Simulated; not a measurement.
# C2H6BF: single points with varied inputs

How do the results and run time of C2H6BF respond when the settings are drawn wide?

Method: the settings change from run to run; program: unnamed code, Gaussian basis.

### 1 The relaxed structure

The structure was relaxed beforehand with PBE0-D4 in a triple-zeta def2 set.

10 atoms, charge 0, spin multiplicity 1.

Atoms are counted from 1 here; the program's logs count them from 0.

Bond lengths: B1–C2 1.555 Å, B1–H5 1.193 Å, B1–H6 1.196 Å, C2–C3 1.521 Å, C2–F4 1.398 Å, C2–H7 1.104 Å, C3–H8 1.091 Å, C3–H9 1.092 Å, C3–H10 1.092 Å. Angles: C2–B1–H5 121.7°, C2–B1–H6 117.8°, H5–B1–H6 120.4°, B1–C2–C3 113.8°, B1–C2–F4 113.2°, B1–C2–H7 106.7°, C3–C2–F4 108.5°, C3–C2–H7 108.0°, F4–C2–H7 106.2°, C2–C3–H8 109.9°, C2–C3–H9 111.1°, C2–C3–H10 110.4°, H8–C3–H9 108.2°, H8–C3–H10 108.7°, H9–C3–H10 108.5°.

### 2 RPA/def2-mTZVP

This run has high accuracy.

Contents of in.yaml:

```yaml
crystal:
  periodic: [false, false, false]
  atoms:
    - {symbol: B, position_ang: [-0.636103, 1.159640, -0.581432]}
    - {symbol: C, position_ang: [-0.035704, -0.272484, -0.508401]}
    - {symbol: C, position_ang: [0.540941, -0.627747, 0.854025]}
    - {symbol: F, position_ang: [-0.942858, -1.268990, -0.879214]}
    - {symbol: H, position_ang: [-1.770901, 1.349280, -0.898075]}
    - {symbol: H, position_ang: [0.082283, 2.079992, -0.319987]}
    - {symbol: H, position_ang: [0.784134, -0.311000, -1.247306]}
    - {symbol: H, position_ang: [0.954336, -1.637585, 0.830794]}
    - {symbol: H, position_ang: [-0.228743, -0.592223, 1.627847]}
    - {symbol: H, position_ang: [1.335615, 0.069917, 1.124748]}
basis:
  gaussian: {orbitals: def2-mTZVP}
hamiltonian: {xc: {name: HSE06}}
correlation: {method: rpa}
accuracy: high
```

Run with:

```bash
$ dft run in.yaml --threads 2 --pin off --events-out ev --progress --plain --max-ram 4352MiB
```

The log of the run:

```text
Functional definition: HSE06
  name "HSE06"
  cite "Heyd, Scuseria & Ernzerhof, J. Chem. Phys. 118, 8207 (2003) doi:10.1063/1.1564060"
  cite "Krukau, Vydrov, Izmaylov & Scuseria, J. Chem. Phys. 125, 224106 (2006) doi:10.1063/1.2404663"
  cite "Heyd & Scuseria, J. Chem. Phys. 120, 7274 (2004) doi:10.1063/1.1668634"
  cite "Ernzerhof & Perdew, J. Chem. Phys. 109, 3313 (1998) doi:10.1063/1.476928"
  cite "Perdew, Burke & Ernzerhof, Phys. Rev. Lett. 77, 3865 (1996) doi:10.1103/PhysRevLett.77.3865"
  parent pbe
  parameter a = 0.25
  parameter omega = 0.11/bohr
  # The whole range is PBE's own exchange, as in plane waves. The composition of these papers is wPBEh.
  exchange = pbe_x - a*pbe_x_sr(omega) + a*exact_x_sr(omega)
  correlation = pbe_c
2042 factors; integrals over basis functions are off by at most 3.8e-9 eV
109 factors; integrals over basis functions are off by at most 1.5e-9 eV
mean field evaluation 1: about -5553.8679 eV, gradient 4.9e1 eV
mean field evaluation 2: about -5553.8582 eV, gradient 4.9e1 eV
mean field evaluation 4: about -5559.3541 eV, gradient 5.4e0 eV
mean field evaluation 8: about -5559.4230 eV, gradient 7.9e-1 eV
mean field evaluation 16: about -5559.4240 eV, gradient 4.6e-5 eV
mean field -5559.42395220 eV, -204.3050619303 hartree, gradient 7.0e-8 eV, S^2 0.000000; 0 other end points of the search recorded, 0 dependent functions left out
4 core orbitals not correlated: weight in the atoms' cores, before any rotation towards them, 1.000 or more for the frozen orbitals, at most 0.000 for the correlated occupied ones
reference -5533.97488228 eV, -203.3698258608 hartree; 12, 12 occupied and 78, 78 virtual orbitals, 2042 factors
Total energy: -5556.08420069 eV, -204.1823283262 hartree
```

Wall time 6 s (2 threads of Arm Neoverse V2, shared host); peak memory 0.42 GiB.

### 3 B3LYP/def2-SVP

Options: coordinates scaled by 1.25, density fitting with cc-pVTZ-jkfit, high accuracy, the search for lower states set to off.

Contents of in.yaml:

```yaml
crystal:
  periodic: [false, false, false]
  atoms:
    - {symbol: B, position_ang: [-0.795129, 1.449550, -0.726791]}
    - {symbol: C, position_ang: [-0.044630, -0.340605, -0.635501]}
    - {symbol: C, position_ang: [0.676176, -0.784683, 1.067531]}
    - {symbol: F, position_ang: [-1.178573, -1.586238, -1.099017]}
    - {symbol: H, position_ang: [-2.213626, 1.686600, -1.122594]}
    - {symbol: H, position_ang: [0.102854, 2.599990, -0.399984]}
    - {symbol: H, position_ang: [0.980167, -0.388750, -1.559132]}
    - {symbol: H, position_ang: [1.192920, -2.046981, 1.038492]}
    - {symbol: H, position_ang: [-0.285928, -0.740279, 2.034809]}
    - {symbol: H, position_ang: [1.669519, 0.087396, 1.405935]}
basis:
  gaussian: {orbitals: def2-SVP, fitting: {mean_field: cc-pVTZ-jkfit}}
hamiltonian: {xc: {name: B3LYP}}
accuracy: high
scf: {lower_state_search: off}
```

Launched as before.

The log of the run (excerpt; [...] marks lines left out):

```text
Functional definition: B3LYP
  name "B3LYP"
  cite "Stephens, Devlin, Chabalowski & Frisch, J. Phys. Chem. 98, 11623 (1994) doi:10.1021/j100096a001"
  cite "Becke, Phys. Rev. A 38, 3098 (1988) doi:10.1103/PhysRevA.38.3098"
  cite "Lee, Yang & Parr, Phys. Rev. B 37, 785 (1988) doi:10.1103/PhysRevB.37.785"
  cite "Vosko, Wilk & Nusair, Can. J. Phys. 58, 1200 (1980) doi:10.1139/p80-159"
[...]
496 factors; integrals over basis functions are off by at most 1.5e-1 eV
[...]
mean field -5552.34802293 eV, -204.0450263259 hartree, gradient 9.4e-8 eV, S^2 0.000000; 0 other end points of the search recorded, 0 dependent functions left out
reference -5552.34806968 eV, -204.0450280440 hartree; 16, 16 occupied and 70, 70 virtual orbitals, 496 factors
Total energy: -5552.34806968 eV, -204.0450280440 hartree
Checks for a lower state left out: stability, starts, cluster_reference, orbital_swaps, neighbouring_geometries, increment
```

Wall time 1.1 s (2 threads of Arm Neoverse V2, shared host).

### 4 rPW86-PBE/aug-cc-pVTZ

This run has unrestricted orbitals, finite nuclei, rVV10 dispersion.

Contents of in.yaml:

```yaml
crystal:
  periodic: [false, false, false]
  atoms:
    - {symbol: B, position_ang: [-0.636103, 1.159640, -0.581432]}
    - {symbol: C, position_ang: [-0.035704, -0.272484, -0.508401]}
    - {symbol: C, position_ang: [0.540941, -0.627747, 0.854025]}
    - {symbol: F, position_ang: [-0.942858, -1.268990, -0.879214]}
    - {symbol: H, position_ang: [-1.770901, 1.349280, -0.898075]}
    - {symbol: H, position_ang: [0.082283, 2.079992, -0.319987]}
    - {symbol: H, position_ang: [0.784134, -0.311000, -1.247306]}
    - {symbol: H, position_ang: [0.954336, -1.637585, 0.830794]}
    - {symbol: H, position_ang: [-0.228743, -0.592223, 1.627847]}
    - {symbol: H, position_ang: [1.335615, 0.069917, 1.124748]}
basis:
  gaussian: {orbitals: aug-cc-pVTZ, nuclear_model: gaussian}
magnetization: {spin_polarized: true, initial_magnetization: 0}
hamiltonian: {xc: {name: rPW86-PBE}, dispersion: rvv10}
```

The command is unchanged.

The log of the run (excerpt; [...] marks lines left out):

```text
Functional definition: rPW86-PBE+rVV10
  name "rPW86-PBE+rVV10"
  cite "Murray, Lee & Langreth, J. Chem. Theory Comput. 5, 2754 (2009) doi:10.1021/ct900365q"
  cite "Perdew, Burke & Ernzerhof, Phys. Rev. Lett. 77, 3865 (1996) doi:10.1103/PhysRevLett.77.3865"
  cite "Vydrov & Van Voorhis, J. Chem. Phys. 133, 244103 (2010) doi:10.1063/1.3521275"
  cite "Sabatini, Gorni & de Gironcoli, Phys. Rev. B 87, 041108(R) (2013) doi:10.1103/PhysRevB.87.041108"
  parent "pbe"
[...]
1219 factors; their error is unknown
[...]
mean field -5574.40231956 eV, -204.8555067781 hartree, gradient 2.3e-5 eV, S^2 0.000000; 0 other end points of the search recorded, 0 dependent functions left out
reference -5574.40246494 eV, -204.8555121210 hartree; 16, 16 occupied and 306, 306 virtual orbitals, 1219 factors
Total energy: -5574.40246494 eV, -204.8555121210 hartree
```

It took 22 s on 2 threads of Arm Neoverse V2, shared host; peak memory 0.64 GiB.

⟨S²⟩ 0.000.

### 5 PBE/aug-cc-pVDZ

Options: charge +1, multiplicity 2, restricted open-shell orbitals, a grid of angular degree 11.

in.yaml: that of step 4 with these lines changed.

```diff
@@ -14,4 +14,6 @@
 basis:
-  gaussian: {orbitals: aug-cc-pVTZ, nuclear_model: gaussian}
-magnetization: {spin_polarized: true, initial_magnetization: 0}
-hamiltonian: {xc: {name: rPW86-PBE}, dispersion: rvv10}
+  gaussian: {orbitals: aug-cc-pVDZ, final_grid: {core_spheres: 5, valence_spheres: 4, degree: 11}}
+total_charge: 1
+magnetization: {spin_polarized: false, initial_magnetization: 1}
+hamiltonian: {xc: {name: PBE}}
+output: {forces: true}
```

The command is unchanged.

The log of the run (excerpt; [...] marks lines left out):

```text
Functional definition: PBE
  name "PBE"
  cite "Perdew, Burke & Ernzerhof, Phys. Rev. Lett. 77, 3865 (1996) doi:10.1103/PhysRevLett.77.3865"
  parent pbe
[...]
1239 factors; their error is unknown
[...]
mean field -5547.22403091 eV, -203.8567230923 hartree, gradient 2.9e-5 eV, S^2 0.750000; 8 other end points of the search recorded, 0 dependent functions left out
[...]
reference -5547.22405863 eV, -203.8567241111 hartree; 16, 15 occupied and 130, 131 virtual orbitals, 1239 factors
Total energy: -5547.22405863 eV, -203.8567241111 hartree
Atom 0 at    -0.636103     1.159640    -0.581432 Å, force    -0.459999     2.838293    -0.215823 eV/Å
Atom 1 at    -0.035704    -0.272484    -0.508401 Å, force     0.487117    -4.365887     1.124645 eV/Å
Atom 2 at     0.540941    -0.627747     0.854025 Å, force    -0.391243     1.733087    -0.136089 eV/Å
Atom 3 at    -0.942858    -1.268990    -0.879214 Å, force     0.351005     0.859221    -0.105025 eV/Å
Atom 4 at    -1.770901     1.349280    -0.898075 Å, force    -0.504675    -0.667207    -0.136589 eV/Å
Atom 5 at     0.082283     2.079992    -0.319987 Å, force     0.568546    -0.210413     0.158436 eV/Å
Atom 6 at     0.784134    -0.311000    -1.247306 Å, force     0.170959     0.725802    -1.157510 eV/Å
Atom 7 at     0.954336    -1.637585     0.830794 Å, force    -0.035083    -1.015385    -0.276639 eV/Å
Atom 8 at    -0.228743    -0.592223     1.627847 Å, force    -0.376683    -0.317857     0.763081 eV/Å
Atom 9 at     1.335615     0.069917     1.124748 Å, force     0.190056     0.420346    -0.018486 eV/Å
Dipole moment:     0.336003     0.422893     0.124232 e Å
```

Wall time 7 s (2 threads of Arm Neoverse V2, shared host).

Largest force 4.535 eV/Å.

### 6 PBE0/ANO-RCC-VTZP

Set apart from the defaults: atoms shaken by 0.08 Å, D3(BJ) with three-body dispersion.

Contents of in.yaml:

```yaml
crystal:
  periodic: [false, false, false]
  atoms:
    - {symbol: B, position_ang: [-0.663493, 1.031394, -0.610944]}
    - {symbol: C, position_ang: [-0.079194, -0.244728, -0.481124]}
    - {symbol: C, position_ang: [0.517370, -0.663782, 0.835138]}
    - {symbol: F, position_ang: [-0.715940, -1.286900, -0.820812]}
    - {symbol: H, position_ang: [-1.834671, 1.345250, -0.876799]}
    - {symbol: H, position_ang: [0.044585, 2.059581, -0.335389]}
    - {symbol: H, position_ang: [0.627117, -0.200761, -1.190214]}
    - {symbol: H, position_ang: [0.729767, -1.666593, 0.773956]}
    - {symbol: H, position_ang: [-0.249587, -0.371528, 1.535217]}
    - {symbol: H, position_ang: [1.477800, 0.113432, 1.221522]}
basis:
  gaussian: {orbitals: ANO-RCC-VTZP}
hamiltonian: {xc: {name: PBE0}, dispersion: d3bjatm}
output: {forces: true}
```

Same command.

The log of the run (excerpt; [...] marks lines left out):

```text
Functional definition: PBE0
  name "PBE0"
  cite "Adamo & Barone, J. Chem. Phys. 110, 6158 (1999) doi:10.1063/1.478522"
  cite "Perdew, Burke & Ernzerhof, Phys. Rev. Lett. 77, 3865 (1996) doi:10.1103/PhysRevLett.77.3865"
  parent pbe
[...]
1289 factors; their error is unknown
[...]
mean field -5561.73282575 eV, -204.3899114683 hartree, gradient 7.6e-6 eV, S^2 0.000000; 0 other end points of the search recorded, 0 dependent functions left out
[...]
reference -5561.73286892 eV, -204.3899130550 hartree; 16, 16 occupied and 188, 188 virtual orbitals, 1289 factors
Total energy: -5561.86087528 eV, -204.3946172018 hartree
Relativity: scalar
Atom 0 at    -0.663493     1.031394    -0.610944 Å, force    -2.352013     6.455966     0.461094 eV/Å
Atom 1 at    -0.079194    -0.244728    -0.481124 Å, force     2.397183    -0.381553     3.394227 eV/Å
Atom 2 at     0.517370    -0.663782     0.835138 Å, force     2.481643     6.210725     1.941224 eV/Å
Atom 3 at    -0.715940    -1.286900    -0.820812 Å, force    -4.836787    -5.491791    -2.173411 eV/Å
Atom 4 at    -1.834671     1.345250    -0.876799 Å, force     0.897006    -0.613662    -0.106659 eV/Å
Atom 5 at     0.044585     2.059581    -0.335389 Å, force    -0.614812    -1.368241    -0.381878 eV/Å
Atom 6 at     0.627117    -0.200761    -1.190214 Å, force     3.911837     0.803533    -2.899464 eV/Å
Atom 7 at     0.729767    -1.666593     0.773956 Å, force     0.811818    -2.184383     0.301505 eV/Å
Atom 8 at    -0.249587    -0.371528     1.535217 Å, force    -0.156045    -0.775722     0.808551 eV/Å
Atom 9 at     1.477800     0.113432     1.221522 Å, force    -2.539828    -2.654873    -1.345188 eV/Å
Dipole moment:     0.200412     0.052192     0.071854 e Å
```

It took 8 s on 2 threads of Arm Neoverse V2, shared host; peak memory 0.6 GiB.

Largest force 7.634 eV/Å, dipole 1.05 D.

[end of part 1 of 2]
